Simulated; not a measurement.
# Ionisation of Si³⁺: one atom, several choices of relativity

How much does the choice of relativity matter for taking an electron from Si³⁺? Both Si³⁺ ([Ne] 3s1) and Si⁴⁺ ([Ne]) are run for each choice.

Program: a radial shooting solver on a logarithmic mesh, Libxc functionals. Level of theory: Kohn-Sham, PBEsol, spin-unpolarised, spherical densities. These are calculated values, not measurements, unless marked.

2 further runs of the same task are left out: 2 set aside as unsound or not needed.

### 1 Starting point

```
element       : silicon (Z = 14)
charge        : +3
electrons     : 11
configuration : [Ne] 3s1
ion           : Si⁴⁺, [Ne]
choices       : non-relativistic; scalar-relativistic; Dirac, 2j+1 shares; scalar-relativistic, finite nucleus; Dirac, 2j+1 shares, finite nucleus; Dirac, c × 5; Dirac, c × 1.25; Dirac, c × 0.75
```

The outer shells:

Si³⁺
```
[Ne] core
3s [↑ ]
```

Si⁴⁺
```
[He] core
2s [↑↓]
2p [↑↓][↑↓][↑↓]
```

### 2 non-relativistic: Si³⁺

The run's settings:

```text
Z 14
configuration [Ne] 3s1
relativity non-relativistic
functional pbe_sol,pbe_sol
spin unpolarised
nucleus point
```

### 3 non-relativistic: Si⁴⁺

The run's settings:

```text
Z 14
configuration [Ne]
relativity non-relativistic
functional pbe_sol,pbe_sol
spin unpolarised
nucleus point
```

### 4 scalar-relativistic: Si³⁺

The run's settings:

```text
Z 14
configuration [Ne] 3s1
relativity scalar-relativistic
functional pbe_sol,pbe_sol
spin unpolarised
nucleus point
c 137.035999084
```

### 5 scalar-relativistic: Si⁴⁺

Input: that of step 4 with these lines changed.

```diff
@@ -1,3 +1,3 @@
 Z 14
-configuration [Ne] 3s1
+configuration [Ne]
 relativity scalar-relativistic
```

### 6 Dirac, 2j+1 shares: Si³⁺

The run's settings:

```text
Z 14
configuration [Ne] 3s1
relativity Dirac
functional pbe_sol,pbe_sol
spin unpolarised
j_filling average
nucleus point
c 137.035999084
```

### 7 Dirac, 2j+1 shares: Si⁴⁺

Input: that of step 6 with these lines changed.

```diff
@@ -1,3 +1,3 @@
 Z 14
-configuration [Ne] 3s1
+configuration [Ne]
 relativity Dirac
```

### 8 scalar-relativistic, finite nucleus: Si³⁺

The run's settings:

```text
Z 14
configuration [Ne] 3s1
relativity scalar-relativistic
functional pbe_sol,pbe_sol
spin unpolarised
nucleus finite rms 3.1224 fm
c 137.035999084
```

### 9 scalar-relativistic, finite nucleus: Si⁴⁺

Input: that of step 8 with these lines changed.

```diff
@@ -1,3 +1,3 @@
 Z 14
-configuration [Ne] 3s1
+configuration [Ne]
 relativity scalar-relativistic
```

### 10 Dirac, 2j+1 shares, finite nucleus: Si³⁺

The run's settings:

```text
Z 14
configuration [Ne] 3s1
relativity Dirac
functional pbe_sol,pbe_sol
spin unpolarised
j_filling average
nucleus finite rms 3.1224 fm
c 137.035999084
```

### 11 Dirac, 2j+1 shares, finite nucleus: Si⁴⁺

Input: that of step 10 with these lines changed.

```diff
@@ -1,3 +1,3 @@
 Z 14
-configuration [Ne] 3s1
+configuration [Ne]
 relativity Dirac
```

### 12 Dirac, c × 5: Si³⁺

The run's settings:

```text
Z 14
configuration [Ne] 3s1
relativity Dirac
functional pbe_sol,pbe_sol
spin unpolarised
j_filling average
nucleus point
c 685.18
```

### 13 Dirac, c × 5: Si⁴⁺

Input: that of step 12 with these lines changed.

```diff
@@ -1,3 +1,3 @@
 Z 14
-configuration [Ne] 3s1
+configuration [Ne]
 relativity Dirac
```

### 14 Dirac, c × 1.25: Si³⁺

The run's settings:

```text
Z 14
configuration [Ne] 3s1
relativity Dirac
functional pbe_sol,pbe_sol
spin unpolarised
j_filling average
nucleus point
c 171.295
```

### 15 Dirac, c × 1.25: Si⁴⁺

Input: that of step 14 with these lines changed.

```diff
@@ -1,3 +1,3 @@
 Z 14
-configuration [Ne] 3s1
+configuration [Ne]
 relativity Dirac
```

### 16 Dirac, c × 0.75: Si³⁺

The run's settings:

```text
Z 14
configuration [Ne] 3s1
relativity Dirac
functional pbe_sol,pbe_sol
spin unpolarised
j_filling average
nucleus point
c 102.777
```

### 17 Dirac, c × 0.75: Si⁴⁺

Input: that of step 16 with these lines changed.

```diff
@@ -1,3 +1,3 @@
 Z 14
-configuration [Ne] 3s1
+configuration [Ne]
 relativity Dirac
```

What does the calculation give? Wanted: for each run, relativity; E(Si³⁺); Δ-SCF; −ε(HOMO); <r> HOMO; error.

The runs gave:

```tsv
relativity	E(Si³⁺) (hartree)	Δ-SCF (eV)	−ε(HOMO) (eV)	<r> HOMO (bohr)	error (eV)
non-relativistic	-286.55318	44.705	39.275	1.853	-0.44
scalar-relativistic	-287.18274	44.801	39.358	1.849	-0.34
Dirac, 2j+1 shares	-287.18311	44.801	39.357	1.849	-0.34
scalar-relativistic, finite nucleus	-287.18254	44.801	39.358	1.849	-0.34
Dirac, 2j+1 shares, finite nucleus	-287.18291	44.801	39.357	1.849	-0.34
Dirac, c × 5	-286.57825	44.709	39.278	1.853	-0.43
Dirac, c × 1.25	-286.95559	44.766	39.327	1.850	-0.38
Dirac, c × 0.75	-287.67758	44.876	39.421	1.846	-0.27
```

What this shows: The NIST Atomic Spectra Database lists 45.142 eV (measured). Nearest is scalar-relativistic (-0.34 eV off), farthest non-relativistic (-0.44 eV). Runs with a scaled speed of light are not ranked. The ionisation energies span 0.17 eV, the total energies of Si³⁺ 30.6 eV (scaled speeds of light included): most of the change in the total cancels in the difference. From the non-relativistic level to Dirac, 2j+1 shares, finite nucleus the 1s level goes from -1815.2 to -1819.8 eV and the ionisation energy moves by +0.10 eV. Levels marked c × scale the speed of light and are no model of nature. Spin polarisation and multiplet splitting of open shells are left out at every level.

**Sources of the measured values.**

NIST Atomic Spectra Database reports: ionisation energy of Si³⁺ 45.1418 eV.

Run times: 16 timed runs behind this took 0.04 to 0.06 s of wall time each (median 0.05 s), on one thread (processor not recorded).
